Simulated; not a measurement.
# NbGa3: energy and pressure over a range of volumes

Aim: scale the cell of NbGa3 up and down at fixed shape and fractional positions, and get the equilibrium volume and bulk modulus with LAPW, PAW and all-electron datasets made for the crystal.

Program: an electronic-structure code. Level of theory: DFT LDA, scalar-relativistic. These are calculated values, not measurements.

### 1 The system as given

The structure is tetragonal, space group I4/mmm (No. 139). Conventional cell: a = 3.793 Å, b = 3.793 Å, c = 8.705 Å, α = 90.00°, β = 90.00°, γ = 90.00°. Nb (site symmetry 4/mmm) has 12 Ga at 2.68 to 2.89 Å in its first shell of neighbours. Ga (site symmetry 4/mmm) is surrounded by 4 Nb at 2.68 Å and 8 Ga at 2.89 Å. Around Ga (site symmetry -4m2) lie 8 Ga at 2.68 to 2.89 Å and 4 Nb at 2.89 Å.

Structure file:

```cif
data_structure
_symmetry_space_group_name_H-M 'I4/mmm'
_symmetry_Int_Tables_number 139
_cell_length_a 3.7930
_cell_length_b 3.7930
_cell_length_c 8.7049
_cell_angle_alpha 90.000
_cell_angle_beta 90.000
_cell_angle_gamma 90.000
_cell_volume 125.24
loop_
_atom_site_label
_atom_site_type_symbol
_atom_site_symmetry_multiplicity
_atom_site_Wyckoff_symbol
_atom_site_fract_x
_atom_site_fract_y
_atom_site_fract_z
_atom_site_occupancy
Nb1 Nb 2 a 0.00000 0.00000 0.00000 1
Ga1 Ga 2 b 0.50000 0.50000 0.00000 1
Ga2 Ga 4 d 0.00000 0.50000 0.25000 1
```

The file gives the conventional cell by its symmetry; the runs use the cell typed in the input.

Atoms are numbered in the order of the input: Nb1, Ga2, Ga3, Ga4.

### 2 Volume × 0.94, LAPW

Contents of input.yaml:

```yaml
crystal:
  lattice:
    - [-1.8577850552, 1.8577850552, 4.2635995589]
    - [1.8577850552, -1.8577850552, 4.2635995589]
    - [1.8577850552, 1.8577850552, -4.2635995589]
  atoms:
    - { symbol: Nb, position: [0.0, 0.0, 0.0] }
    - { symbol: Ga, position: [0.5, 0.5, 0.0] }
    - { symbol: Ga, position: [0.75, 0.25, 0.5] }
    - { symbol: Ga, position: [0.25, 0.75, 0.5] }
kpoints:
  mp_grid: { grid: [14, 14, 14] }
  band_path:
    path:
      - [0.0, 0.0, 0.0]
      - [0.0, 0.0, 0.5]
      - [0.25, 0.25, 0.25]
      - [0.0, 0.5, 0.0]
      - [0.0, 0.0, 0.0]
      - [0.5, 0.5, -0.5]
      - [0.2974655067, 0.7025344933, -0.2974655067]
      - [-0.2974655067, 0.2974655067, 0.2974655067]
      - [0.0, 0.0, 0.0]
    npoints: 5
scf:
  occupations: { method: fermi_dirac, width: 0.05 }
hamiltonian:
  xc: lda
  pseudopotentials: { kind: all_electron, lapw: { basis_error: 0.0005 } }
output:
  forces: true
  stress: true
  eigenvalues: true
```

The run is started by

```console
> dft run input.yaml --threads 1 --pin off --max-ram 4096MiB --backend cpu --events-out ev --progress --plain --runs-dir out
```

Standard output, shortened:

```text
LAPW: plane waves up to 8.772 Å⁻¹, error target 5.0e-4 eV per atom; small_component_spin mean_spin; Ga in spheres of 1.314 Å, 21 of its electrons in bands, Dirac shells []; Nb in spheres of 1.314 Å, 31 of its electrons in bands, Dirac shells []
[...]
Pseudopotentials: kind: all_electron
Pseudopotential: Nb, LAPW, valence charge 31, Koelling and Harmon's equation, gaussian nucleus
Pseudopotential: Ga, LAPW, valence charge 21, Koelling and Harmon's equation, gaussian nucleus
Functional definition: SPW92
[...]
Crystal: 4 atoms, lattice volume = 58.861 Å³
Basis set: ecut = 293.18111085422083 eV, 687 PW (Γ), FFT grids on a1+a3, a2+a3, a3, exchange–correlation at level 2
Bands: 57, of which v1, the nominal top of the filled ones, is band 47 counted from 1 (46 counted from 0)
Symmetry: 16 space group operations
Space group: I4/mmm (ITA 139), of the structure as read, at distance tolerance 3.9e-5 Å
k-points: 244 of 2744
[...]
SCF iter   1: F=—  HF=-262310.149711 eV  |F-HF|=—  |Δ(HF+E_count)|=         —  Δρ=3.53e-2  dr2=8.44e-1  ethr=8.97e-4  ⟨swp⟩=2.0  Hψ=86643  notcnv=0
[...]
the basis was enlarged: its passes take 459.2 KiB over the memory plan, 1 of 1 planned eigensolver slots
[...]
SCF iter  11: F=-262309.387069 eV  HF=-262309.387069 eV  |F-HF|=6.29e-9  |Δ(HF+E_count)|=   3.59e-8  Δρ=3.57e-6  dr2=6.52e-9  ethr=3.04e-10  ⟨swp⟩=2.0  Hψ=40074  notcnv=0
[...]
NSCF: frozen V_eff on 41 k-points
SCF converged after 11 iterations
Free energy (F): -262309.387069 eV
[...]
E sigma→0 (E₀):  -262309.384405 eV
Entropy (-TS):   -0.005328 eV (-1.332 meV/atom)
Fermi energy:    18.316602 eV
[...]
--- Forces (eV/Å), atoms counted from 1 ---
  atom   1  Nb     0.00000000     0.00000000     0.00000000
  atom   2  Ga     0.00000000     0.00000000     0.00000000
  atom   3  Ga    -0.00000000    -0.00000000     0.00000000
  atom   4  Ga     0.00000000     0.00000000     0.00000000
[...]
--- Stress (GPa, compression-positive) ---
        3.075537      -0.000000       0.000000
       -0.000000       3.075537      -0.000000
        0.000000      -0.000000       3.729431
  P = ⅓ Tr σ = 3.2935 GPa (32.935 kbar)
--- Band table (eV; the first three rows and the last of 244) ---
[...]
```

Wall time 6.3 min (1 thread of Arm Neoverse V1, shared host); peak memory 2.1 GiB.

This run gives: pressure 3.29 GPa; no gap.

### 3 Volume × 0.94, PAW

Contents of input.yaml:

```yaml
crystal:
  lattice:
    - [-1.8577850552, 1.8577850552, 4.2635995589]
    - [1.8577850552, -1.8577850552, 4.2635995589]
    - [1.8577850552, 1.8577850552, -4.2635995589]
  atoms:
    - { symbol: Nb, position: [0.0, 0.0, 0.0] }
    - { symbol: Ga, position: [0.5, 0.5, 0.0] }
    - { symbol: Ga, position: [0.75, 0.25, 0.5] }
    - { symbol: Ga, position: [0.25, 0.75, 0.5] }
kpoints:
  mp_grid: { grid: [14, 14, 14] }
scf:
  occupations: { method: fermi_dirac, width: 0.05 }
hamiltonian:
  xc: lda
  pseudopotentials: { kind: paw }
output:
  forces: true
  stress: true
  eigenvalues: true
  efg: { contact_densities: true }
```

The run is started by

```console
> dft run input.yaml --threads 1 --pin off --max-ram 4096MiB --backend cpu --events-out ev --progress --plain --runs-dir out
```

Standard output, shortened:

```text
Nb: output.efg is read without spin–orbit coupling, which moves field gradients at and beside such atoms by some per cent and up to a factor of two; PAW files take it under magnetization.noncollinear and magnetization.spin_orbit
[...]
Pseudopotentials: kind: paw
Pseudopotential: Nb, paw, valence charge 13, recommended cutoff 420 eV (normal)
Pseudopotential: Ga, paw, valence charge 13, recommended cutoff 420 eV (normal)
[... 1 set-up line as earlier in the session ...]
[...]
Crystal: 4 atoms, lattice volume = 58.861 Å³
Basis set: ecut = 420 eV, 1147 PW (Γ)
Bands: 32, of which v1, the nominal top of the filled ones, is band 26 counted from 1 (25 counted from 0)
[... 2 set-up lines as earlier in the session ...]
k-points: 244 of 2744
[...]
--- Stress (GPa, compression-positive) ---
        3.034943       0.000000       0.000000
        0.000000       3.034943       0.000000
        0.000000       0.000000       3.687356
  P = ⅓ Tr σ = 3.2524 GPa (32.524 kbar)
--- PAW observables at the nuclei: V_zz in 10²¹ V/m², potentials from the cell's mean, atoms counted from 1 ---
  atom   1  Nb V_zz =    -7.327605   η = 0.0000   by run symmetry: allowed
            electrostatic potential = -6143.047204 V   contact ρ = 538555.046996 e/Å³
  atom   2  Ga V_zz =   +12.658743   η = 0.0000   by run symmetry: allowed
            electrostatic potential = -4139.538959 V   contact ρ = 186484.360530 e/Å³
  atom   3  Ga V_zz =    -2.853445   η = 0.0000   by run symmetry: allowed
            electrostatic potential = -4139.548986 V   contact ρ = 186468.733739 e/Å³
  atom   4  Ga V_zz =    -2.853445   η = 0.0000   by run symmetry: allowed
            electrostatic potential = -4139.548986 V   contact ρ = 186468.733739 e/Å³
--- Band table (eV; the first three rows and the last of 244) ---
[...]
```

Wall time 30 s (1 thread of Arm Neoverse V1, shared host); peak memory 0.62 GiB.

This run gives: pressure 3.25 GPa; no gap; Vzz Nb1 -7.33 (η = 0.00), Ga2 12.66 (η = 0.00), Ga3 -2.85 (η = 0.00) (10²¹ V/m²).

### 4 Volume × 0.94, crystal datasets

input.yaml, as its differences from that of step 3:

```diff
@@ -16,3 +16,3 @@
   xc: lda
-  pseudopotentials: { kind: paw }
+  pseudopotentials: { kind: all_electron, datasets: crystal }
 output:
```

The run is started by

```console
> dft run input.yaml --threads 1 --pin off --max-ram 4096MiB --backend cpu --events-out ev --progress --plain --runs-dir out
```

Standard output, shortened:

```text
[...]
Nb: output.efg is read without spin–orbit coupling, which moves field gradients at and beside such atoms by some per cent and up to a factor of two; PAW files take it under magnetization.noncollinear and magnetization.spin_orbit
[...]
[... 1 set-up line as earlier in the session ...]
Pseudopotential: Nb, paw, valence charge 13, recommended cutoff 280 eV (normal), Koelling and Harmon's equation, gaussian nucleus
Pseudopotential: Ga, paw, valence charge 13, recommended cutoff 280 eV (normal), Koelling and Harmon's equation, gaussian nucleus
[... 1 set-up line as earlier in the session ...]
[...]
Crystal: 4 atoms, lattice volume = 58.861 Å³
Basis set: ecut = 280 eV, 607 PW (Γ)
Bands: 32, of which v1, the nominal top of the filled ones, is band 26 counted from 1 (25 counted from 0)
[... 2 set-up lines as earlier in the session ...]
[...]
--- Stress (GPa, compression-positive) ---
        3.077868       0.000000       0.000000
        0.000000       3.077868       0.000000
        0.000000       0.000000       3.730138
  P = ⅓ Tr σ = 3.2953 GPa (32.953 kbar)
--- PAW observables at the nuclei: V_zz in 10²¹ V/m², potentials from the cell's mean, atoms counted from 1 ---
  atom   1  Nb V_zz =    -7.441998   η = 0.0000   by run symmetry: allowed
            electrostatic potential = -6138.963550 V   contact ρ = 538603.999365 e/Å³
  atom   2  Ga V_zz =   +12.611035   η = 0.0000   by run symmetry: allowed
            electrostatic potential = -4136.091322 V   contact ρ = 186550.943463 e/Å³
  atom   3  Ga V_zz =    -2.865524   η = 0.0000   by run symmetry: allowed
            electrostatic potential = -4136.113328 V   contact ρ = 186535.310843 e/Å³
  atom   4  Ga V_zz =    -2.865524   η = 0.0000   by run symmetry: allowed
            electrostatic potential = -4136.113328 V   contact ρ = 186535.310843 e/Å³
--- Band table (eV; the first three rows and the last of 244) ---
[... band rows left out ...]
[...]
```

Run time: 2.1 min. Hardware: 1 thread of Arm Neoverse V1, shared host; peak memory 1.4 GiB.

In short: pressure 3.30 GPa; no gap; Vzz Nb1 -7.44 (η = 0.00), Ga2 12.61 (η = 0.00), Ga3 -2.87 (η = 0.00) (10²¹ V/m²).

### 5 Volume × 0.98, LAPW

Contents of input.yaml:

```yaml
crystal:
  lattice:
    - [-1.8837714286, 1.8837714286, 4.323238046]
    - [1.8837714286, -1.8837714286, 4.323238046]
    - [1.8837714286, 1.8837714286, -4.323238046]
  atoms:
    - { symbol: Nb, position: [0.0, 0.0, 0.0] }
    - { symbol: Ga, position: [0.5, 0.5, 0.0] }
    - { symbol: Ga, position: [0.75, 0.25, 0.5] }
    - { symbol: Ga, position: [0.25, 0.75, 0.5] }
kpoints:
  mp_grid: { grid: [14, 14, 14] }
  band_path:
    path:
      - [0.0, 0.0, 0.0]
      - [0.0, 0.0, 0.5]
      - [0.25, 0.25, 0.25]
      - [0.0, 0.5, 0.0]
      - [0.0, 0.0, 0.0]
      - [0.5, 0.5, -0.5]
      - [0.2974655067, 0.7025344933, -0.2974655067]
      - [-0.2974655067, 0.2974655067, 0.2974655067]
      - [0.0, 0.0, 0.0]
    npoints: 5
scf:
  occupations: { method: fermi_dirac, width: 0.05 }
hamiltonian:
  xc: lda
  pseudopotentials: { kind: all_electron, lapw: { basis_error: 0.0005 } }
output:
  forces: true
  stress: true
  eigenvalues: true
```

The run is started by

```console
> dft run input.yaml --threads 1 --pin off --max-ram 4096MiB --backend cpu --events-out ev --progress --plain --runs-dir out
```

Standard output, shortened:

```text
LAPW: plane waves up to 8.624 Å⁻¹, error target 5.0e-4 eV per atom; small_component_spin mean_spin; Ga in spheres of 1.332 Å, 21 of its electrons in bands, Dirac shells []; Nb in spheres of 1.332 Å, 31 of its electrons in bands, Dirac shells []
[...]
[... 4 set-up lines as earlier in the session ...]
[...]
Crystal: 4 atoms, lattice volume = 61.366 Å³
Basis set: ecut = 283.3621610487813 eV, 655 PW (Γ), FFT grids on a1+a3, a2+a3, a3, exchange–correlation at level 2
Bands: 57, of which v1, the nominal top of the filled ones, is band 47 counted from 1 (46 counted from 0)
[... 1 set-up line as earlier in the session ...]
[...]
SCF iter  11: F=-262309.388601 eV  HF=-262309.388601 eV  |F-HF|=8.50e-9  |Δ(HF+E_count)|=   4.27e-8  Δρ=4.23e-6  dr2=9.53e-9  ethr=3.71e-10  ⟨swp⟩=2.0  Hψ=40083  notcnv=0
[...]
NSCF: frozen V_eff on 41 k-points
SCF converged after 11 iterations
Free energy (F): -262309.388601 eV
[...]
E sigma→0 (E₀):  -262309.385747 eV
Entropy (-TS):   -0.005708 eV (-1.427 meV/atom)
Fermi energy:    17.437388 eV
[...]
--- Forces (eV/Å), atoms counted from 1 ---
  atom   1  Nb     0.00000000     0.00000000    -0.00000000
  atom   2  Ga    -0.00000000     0.00000000    -0.00000000
  atom   3  Ga    -0.00000000     0.00000000     0.00000000
  atom   4  Ga     0.00000000     0.00000000     0.00000000
[...]
--- Stress (GPa, compression-positive) ---
       -3.229687      -0.000000       0.000000
       -0.000000      -3.229687       0.000000
        0.000000       0.000000      -2.107204
  P = ⅓ Tr σ = -2.8555 GPa (-28.555 kbar)
--- Band table (eV; the first three rows and the last of 244) ---
[...]
```

It took 6 min on 1 thread of Arm Neoverse V1, shared host; peak memory 2.1 GiB.

This run gives: pressure -2.86 GPa; no gap.

### 6 Volume × 0.98, PAW

Contents of input.yaml:

```yaml
crystal:
  lattice:
    - [-1.8837714286, 1.8837714286, 4.323238046]
    - [1.8837714286, -1.8837714286, 4.323238046]
    - [1.8837714286, 1.8837714286, -4.323238046]
  atoms:
    - { symbol: Nb, position: [0.0, 0.0, 0.0] }
    - { symbol: Ga, position: [0.5, 0.5, 0.0] }
    - { symbol: Ga, position: [0.75, 0.25, 0.5] }
    - { symbol: Ga, position: [0.25, 0.75, 0.5] }
kpoints:
  mp_grid: { grid: [14, 14, 14] }
scf:
  occupations: { method: fermi_dirac, width: 0.05 }
hamiltonian:
  xc: lda
  pseudopotentials: { kind: paw }
output:
  forces: true
  stress: true
  eigenvalues: true
  efg: { contact_densities: true }
```

The run is started by

```console
> dft run input.yaml --threads 1 --pin off --max-ram 4096MiB --backend cpu --events-out ev --progress --plain --runs-dir out
```

Standard output, shortened:

```text
Nb: output.efg is read without spin–orbit coupling, which moves field gradients at and beside such atoms by some per cent and up to a factor of two; PAW files take it under magnetization.noncollinear and magnetization.spin_orbit
[...]
[... 4 set-up lines as earlier in the session ...]
[...]
Crystal: 4 atoms, lattice volume = 61.366 Å³
Basis set: ecut = 420 eV, 1203 PW (Γ)
Bands: 32, of which v1, the nominal top of the filled ones, is band 26 counted from 1 (25 counted from 0)
[... 2 set-up lines as earlier in the session ...]
k-points: 244 of 2744
[...]
--- Stress (GPa, compression-positive) ---
       -3.265803       0.000000       0.000000
        0.000000      -3.265803       0.000000
        0.000000       0.000000      -2.143495
  P = ⅓ Tr σ = -2.8917 GPa (-28.917 kbar)
--- PAW observables at the nuclei: V_zz in 10²¹ V/m², potentials from the cell's mean, atoms counted from 1 ---
  atom   1  Nb V_zz =    -7.046562   η = 0.0000   by run symmetry: allowed
            electrostatic potential = -6142.007467 V   contact ρ = 538554.494382 e/Å³
  atom   2  Ga V_zz =   +12.334843   η = 0.0000   by run symmetry: allowed
            electrostatic potential = -4138.684428 V   contact ρ = 186484.158552 e/Å³
  atom   3  Ga V_zz =    -2.698892   η = 0.0000   by run symmetry: allowed
            electrostatic potential = -4138.691859 V   contact ρ = 186469.159787 e/Å³
  atom   4  Ga V_zz =    -2.698892   η = 0.0000   by run symmetry: allowed
            electrostatic potential = -4138.691859 V   contact ρ = 186469.159787 e/Å³
--- Band table (eV; the first three rows and the last of 244) ---
[...]
```

Wall time 35 s (1 thread of Arm Neoverse V1, shared host); peak memory 0.63 GiB.

In short: pressure -2.89 GPa; no gap; Vzz Nb1 -7.05 (η = 0.00), Ga2 12.33 (η = 0.00), Ga3 -2.70 (η = 0.00) (10²¹ V/m²).

### 7 Volume × 0.98, crystal datasets

input.yaml, as its differences from that of step 6:

```diff
@@ -16,3 +16,3 @@
   xc: lda
-  pseudopotentials: { kind: paw }
+  pseudopotentials: { kind: all_electron, datasets: crystal }
 output:
```

The run is started by

```console
> dft run input.yaml --threads 1 --pin off --max-ram 4096MiB --backend cpu --events-out ev --progress --plain --runs-dir out
```

Standard output, shortened:

```text
[...]
Nb: output.efg is read without spin–orbit coupling, which moves field gradients at and beside such atoms by some per cent and up to a factor of two; PAW files take it under magnetization.noncollinear and magnetization.spin_orbit
[...]
[... 4 set-up lines as earlier in the session ...]
[...]
Crystal: 4 atoms, lattice volume = 61.366 Å³
Basis set: ecut = 280 eV, 631 PW (Γ)
Bands: 32, of which v1, the nominal top of the filled ones, is band 26 counted from 1 (25 counted from 0)
[... 2 set-up lines as earlier in the session ...]
[...]
--- Stress (GPa, compression-positive) ---
       -3.228213       0.000000       0.000000
        0.000000      -3.228213       0.000000
        0.000000      -0.000000      -2.105954
  P = ⅓ Tr σ = -2.8541 GPa (-28.541 kbar)
--- PAW observables at the nuclei: V_zz in 10²¹ V/m², potentials from the cell's mean, atoms counted from 1 ---
  atom   1  Nb V_zz =    -7.184100   η = -0.0000   by run symmetry: allowed
            electrostatic potential = -6137.941673 V   contact ρ = 538603.528016 e/Å³
  atom   2  Ga V_zz =   +12.282476   η = 0.0000   by run symmetry: allowed
            electrostatic potential = -4135.241675 V   contact ρ = 186550.771781 e/Å³
  atom   3  Ga V_zz =    -2.718579   η = 0.0000   by run symmetry: allowed
            electrostatic potential = -4135.261357 V   contact ρ = 186535.756301 e/Å³
  atom   4  Ga V_zz =    -2.718579   η = 0.0000   by run symmetry: allowed
            electrostatic potential = -4135.261357 V   contact ρ = 186535.756301 e/Å³
--- Band table (eV; the first three rows and the last of 244) ---
[... band rows left out ...]
[...]
```

It took 2 min on 1 thread of Arm Neoverse V1, shared host; peak memory 1.4 GiB.

Read from it: pressure -2.85 GPa; no gap; Vzz Nb1 -7.18 (η = 0.00), Ga2 12.28 (η = 0.00), Ga3 -2.72 (η = 0.00) (10²¹ V/m²).

### 8 Volume × 1.01, LAPW

Contents of input.yaml:

```yaml
crystal:
  lattice:
    - [-1.9028007107, 1.9028007107, 4.366910073]
    - [1.9028007107, -1.9028007107, 4.366910073]
    - [1.9028007107, 1.9028007107, -4.366910073]
  atoms:
    - { symbol: Nb, position: [0.0, 0.0, 0.0] }
    - { symbol: Ga, position: [0.5, 0.5, 0.0] }
    - { symbol: Ga, position: [0.75, 0.25, 0.5] }
    - { symbol: Ga, position: [0.25, 0.75, 0.5] }
kpoints:
  mp_grid: { grid: [14, 14, 14] }
  band_path:
    path:
      - [0.0, 0.0, 0.0]
      - [0.0, 0.0, 0.5]
      - [0.25, 0.25, 0.25]
      - [0.0, 0.5, 0.0]
      - [0.0, 0.0, 0.0]
      - [0.5, 0.5, -0.5]
      - [0.2974655067, 0.7025344933, -0.2974655067]
      - [-0.2974655067, 0.2974655067, 0.2974655067]
      - [0.0, 0.0, 0.0]
    npoints: 5
scf:
  occupations: { method: fermi_dirac, width: 0.05 }
hamiltonian:
  xc: lda
  pseudopotentials: { kind: all_electron, lapw: { basis_error: 0.0005 } }
output:
  forces: true
  stress: true
  eigenvalues: true
```

The run is started by

```console
> dft run input.yaml --threads 1 --pin off --max-ram 4096MiB --backend cpu --events-out ev --progress --plain --runs-dir out
```

Standard output, shortened:

```text
LAPW: plane waves up to 8.518 Å⁻¹, error target 5.0e-4 eV per atom; small_component_spin mean_spin; Ga in spheres of 1.345 Å, 21 of its electrons in bands, Dirac shells []; Nb in spheres of 1.345 Å, 29 of its electrons in bands, Dirac shells []
[...]
[... 1 set-up line as earlier in the session ...]
Pseudopotential: Nb, LAPW, valence charge 29, Koelling and Harmon's equation, gaussian nucleus
[... 2 set-up lines as earlier in the session ...]
[...]
Crystal: 4 atoms, lattice volume = 63.244 Å³
Basis set: ecut = 276.4411657120542 eV, 631 PW (Γ), FFT grids on a1+a3, a2+a3, a3, exchange–correlation at level 2
Bands: 56, of which v1, the nominal top of the filled ones, is band 46 counted from 1 (45 counted from 0)
[... 1 set-up line as earlier in the session ...]
[...]
SCF iter  11: F=-262309.332538 eV  HF=-262309.332538 eV  |F-HF|=5.30e-9  |Δ(HF+E_count)|=   4.03e-8  Δρ=3.90e-6  dr2=8.16e-9  ethr=3.40e-10  ⟨swp⟩=2.0  Hψ=39354  notcnv=0
[...]
NSCF: frozen V_eff on 41 k-points
SCF converged after 11 iterations
Free energy (F): -262309.332538 eV
[...]
E sigma→0 (E₀):  -262309.329464 eV
Entropy (-TS):   -0.006149 eV (-1.537 meV/atom)
Fermi energy:    16.818306 eV
[...]
--- Forces (eV/Å), atoms counted from 1 ---
  atom   1  Nb     0.00000000     0.00000000     0.00000000
  atom   2  Ga    -0.00000000     0.00000000    -0.00000000
  atom   3  Ga     0.00000000     0.00000000     0.00000000
  atom   4  Ga     0.00000000     0.00000000     0.00000000
[...]
--- Stress (GPa, compression-positive) ---
       -7.045319      -0.000000       0.000000
       -0.000000      -7.045319       0.000000
        0.000000       0.000000      -5.676365
  P = ⅓ Tr σ = -6.5890 GPa (-65.890 kbar)
--- Band table (eV; the first three rows and the last of 244) ---
[...]
```

Wall time 5.8 min (1 thread of Arm Neoverse V1, shared host); peak memory 2 GiB.

In short: pressure -6.59 GPa; no gap.

[end of part 1 of 2]
